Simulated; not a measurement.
Program: an electronic-structure code.

Input file:

```yaml
crystal:
  lattice:
    - [5.799, 0.0, 0.0]
    - [-2.8995, 5.022081, 0.0]
    - [0.0, 0.0, 20.0755]
  atoms:
    - { symbol: W, position: [0.0, 0.0, 0.049812] }
    - { symbol: C, position: [0.3333333, 0.1666667, 0.1203009] }
    - { symbol: W, position: [0.00086115, 0.00063449, 0.19168503] }
    - { symbol: C, position: [0.33591157, 0.16388873, 0.26220081] }
    - { symbol: W, position: [0.00472543, 0.0007666, 0.33682626] }
    - { symbol: C, position: [0.33800951, 0.16205523, 0.39428067] }
    - { symbol: W, position: [0.0, 0.5, 0.049812] }
    - { symbol: C, position: [0.3333333, 0.6666667, 0.1203009] }
    - { symbol: W, position: [-0.00014621, 0.50015712, 0.19054092] }
    - { symbol: C, position: [0.33525313, 0.66898645, 0.2609269] }
    - { symbol: W, position: [-0.00337787, 0.50344018, 0.3284239] }
    - { symbol: C, position: [0.30055037, 0.64218871, 0.40336018] }
    - { symbol: W, position: [0.5, 0.0, 0.049812] }
    - { symbol: C, position: [0.8333333, 0.1666667, 0.1203009] }
    - { symbol: W, position: [0.5006194, -0.00066147, 0.19246563] }
    - { symbol: C, position: [0.83102531, 0.16474568, 0.26093769] }
    - { symbol: W, position: [0.50385058, -0.0038267, 0.34028928] }
    - { symbol: C, position: [0.85770702, 0.19935144, 0.40344064] }
    - { symbol: W, position: [0.5, 0.5, 0.049812] }
    - { symbol: C, position: [0.8333333, 0.6666667, 0.1203009] }
    - { symbol: W, position: [0.49931767, 0.49910434, 0.19167932] }
    - { symbol: C, position: [0.83258773, 0.66729573, 0.25963706] }
    - { symbol: W, position: [0.49915784, 0.49521048, 0.33682338] }
    - { symbol: C, position: [0.83021291, 0.6697176, 0.39109431] }
    - { symbol: C, position: [1.0721728, 0.42788135, 0.42699856] }
basis:
  ecutwfc: 420.0
kpoints:
  mp_grid: { grid: [3, 3, 1] }
hamiltonian:
  xc: pbe
  pseudopotentials: { kind: paw, paw: { folder: soft_1 } }
scf:
  occupations: { method: fermi_dirac, width: 0.1 }
  lower_state_search: "off"
  max_iter: 68
neb:
  images: 5
  f_tol: 0.05
  initial_path: linear
  max_iterations: 8
  optimiser: lbfgs
  constraints: [{ sites: [0, 1, 6, 7, 12, 13, 18, 19] }]
  final_atoms:
    - { symbol: C, position: [1.5721728, 0.42788135, 0.42699856] }
    - { symbol: C, position: [0.80055037, 0.64218871, 0.40336018] }
    - { symbol: W, position: [0.49662213, 0.50344018, 0.3284239] }
    - { symbol: C, position: [0.83525313, 0.66898645, 0.2609269] }
    - { symbol: W, position: [0.49985379, 0.50015712, 0.19054092] }
    - { symbol: C, position: [0.8333333, 0.6666667, 0.1203009] }
    - { symbol: W, position: [0.5, 0.5, 0.049812] }
    - { symbol: C, position: [0.83800951, 0.16205523, 0.39428067] }
    - { symbol: W, position: [0.50472543, 0.0007666, 0.33682626] }
    - { symbol: C, position: [0.83591157, 0.16388873, 0.26220081] }
    - { symbol: W, position: [0.50086115, 0.00063449, 0.19168503] }
    - { symbol: C, position: [0.8333333, 0.1666667, 0.1203009] }
    - { symbol: W, position: [0.5, 0.0, 0.049812] }
    - { symbol: C, position: [0.33021291, 0.6697176, 0.39109431] }
    - { symbol: W, position: [-0.00084216, 0.49521048, 0.33682338] }
    - { symbol: C, position: [0.33258773, 0.66729573, 0.25963706] }
    - { symbol: W, position: [-0.00068233, 0.49910434, 0.19167932] }
    - { symbol: C, position: [0.3333333, 0.6666667, 0.1203009] }
    - { symbol: W, position: [0.0, 0.5, 0.049812] }
    - { symbol: C, position: [0.35770702, 0.19935144, 0.40344064] }
    - { symbol: W, position: [0.00385058, -0.0038267, 0.34028928] }
    - { symbol: C, position: [0.33102531, 0.16474568, 0.26093769] }
    - { symbol: W, position: [0.0006194, -0.00066147, 0.19246563] }
    - { symbol: C, position: [0.3333333, 0.1666667, 0.1203009] }
    - { symbol: W, position: [0.0, 0.0, 0.049812] }
  order_check: true
```

Command:

```bash
$ dft run input.yaml --threads 4 --pin off --max-ram 10240MiB --backend cpu --events-out ev --progress --plain --runs-dir out
```

Q: Does this input run?

A: The input was rejected before any iteration.

```
Error: 16 input errors — fix all and re-run
  1. invalid value for `neb.final_atoms`: atom 0 is C but atom 0 of crystal.atoms is W — the final endpoint must list the same atoms in the same order
  2. invalid value for `neb.final_atoms`: atom 1 component x is constrained but differs between the endpoints (Δ = 1.331e0 Å) — what is held must be identical in both
  3. invalid value for `neb.final_atoms`: atom 1 component y is constrained but differs between the endpoints (Δ = 2.388e0 Å) — what is held must be identical in both
  4. invalid value for `neb.final_atoms`: atom 1 component z is constrained but differs between the endpoints (Δ = 5.683e0 Å) — what is held must be identical in both
  5. invalid value for `neb.final_atoms`: atom 6 component x is constrained but differs between the endpoints (Δ = 2.900e0 Å) — what is held must be identical in both
  6. invalid value for `neb.final_atoms`: atom 7 component x is constrained but differs between the endpoints (Δ = 4.390e0 Å) — what is held must be identical in both
  7. invalid value for `neb.final_atoms`: atom 7 component y is constrained but differs between the endpoints (Δ = -2.534e0 Å) — what is held must be identical in both
[...]
 14. invalid value for `neb.final_atoms`: atom 19 component y is constrained but differs between the endpoints (Δ = -2.347e0 Å) — what is held must be identical in both
 15. invalid value for `neb.final_atoms`: atom 19 component z is constrained but differs between the endpoints (Δ = 5.684e0 Å) — what is held must be identical in both
 16. invalid value for `neb.final_atoms`: atom 24 is W but atom 24 of crystal.atoms is C — the final endpoint must list the same atoms in the same order
```

A run of the PBE path search behind this (25 atoms in its input) lasted 0.02 s of wall time on 4 threads of Arm Neoverse V2. The host was shared, so the time is rough. The program was a development build.
